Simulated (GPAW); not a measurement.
The system is ScGa3.

```xyz
4
Lattice="4.0950 0.0000 0.0000 0.0000 4.0950 0.0000 0.0000 0.0000 4.0950" Properties=species:S:1:pos:R:3 pbc="T T T"
Ga    2.0475    2.0475    0.0000
Ga    0.0000    2.0475    2.0475
Ga    2.0475    0.0000    2.0475
Sc    0.0000    0.0000    0.0000
```

The cell isn't the ideal one: the cell as VASP's run set it.

| Quantity | Value |
| --- | --- |
| Program | GPAW 26.7.0 |
| Task | relaxation of cell and atoms |
| Functional | PBEsol |
| Dispersion | D3(BJ) |
| Potentials or basis | PAW data sets generated in the run's folder for this functional |
| Cutoff | 600 eV |
| Basis | pw |
| k mesh | 7 × 7 × 7 |
| Occupations | methfessel-paxton, width 0.1 eV |
| Spin | no spin polarisation |

At the start: pressure -6.2 GPa; volume 17.17 Å³/atom.

Question: Where does the relaxation end?

Answer: Over 16 steps the energy falls by 27.9 meV/atom and the volume is 15.84 Å³/atom (-7.7 %); space group Pm-3m (No. 221, to 0.05 Å).

The path:
```tsv
step	energy change (eV)	largest force (eV/Å)	pressure (GPa)	volume (Å³)
1	0.0000	0.0000	-6.16	68.67
2	-0.0129	0.0000	-5.89	68.33
3	-0.0363	0.0000	-5.31	67.67
4	-0.0651	0.0000	-4.37	66.74
5	-0.0918	0.0000	-2.99	65.60
6	-0.1085	0.0000	-1.25	64.33
7	-0.1106	0.0000	0.70	63.02
8	-0.1106	0.0000	0.69	63.03
9	-0.1107	0.0000	0.66	63.04
10	-0.1108	0.0000	0.63	63.07
11	-0.1109	0.0000	0.58	63.10
12	-0.1110	0.0000	0.52	63.14
13	-0.1112	0.0000	0.45	63.18
14	-0.1113	0.0000	0.38	63.23
15	-0.1114	0.0000	0.28	63.29
16	-0.1115	0.0000	0.18	63.36
```

Final structure:
```
Ga Sc
1.0
     3.98663    0.00000    0.00000
     0.00000    3.98663    0.00000
     0.00000    0.00000    3.98663
Ga Sc
3 1
Direct
  0.50000 0.50000 0.00000
  0.00000 0.50000 0.50000
  0.50000 0.00000 0.50000
  0.00000 0.00000 0.00000
```

Caveat: the real-space grid changes only in steps as the cell moves; this smearing can pin the Fermi level at a band edge; pairwise dispersion overbinds metals, which lowers pressure and volume.

The PBEsol+D3(BJ) cell relaxation behind this (4 atoms in its input) took 4.2 min of wall time on one thread of Arm Neoverse V1. The host was shared, so the time is rough.
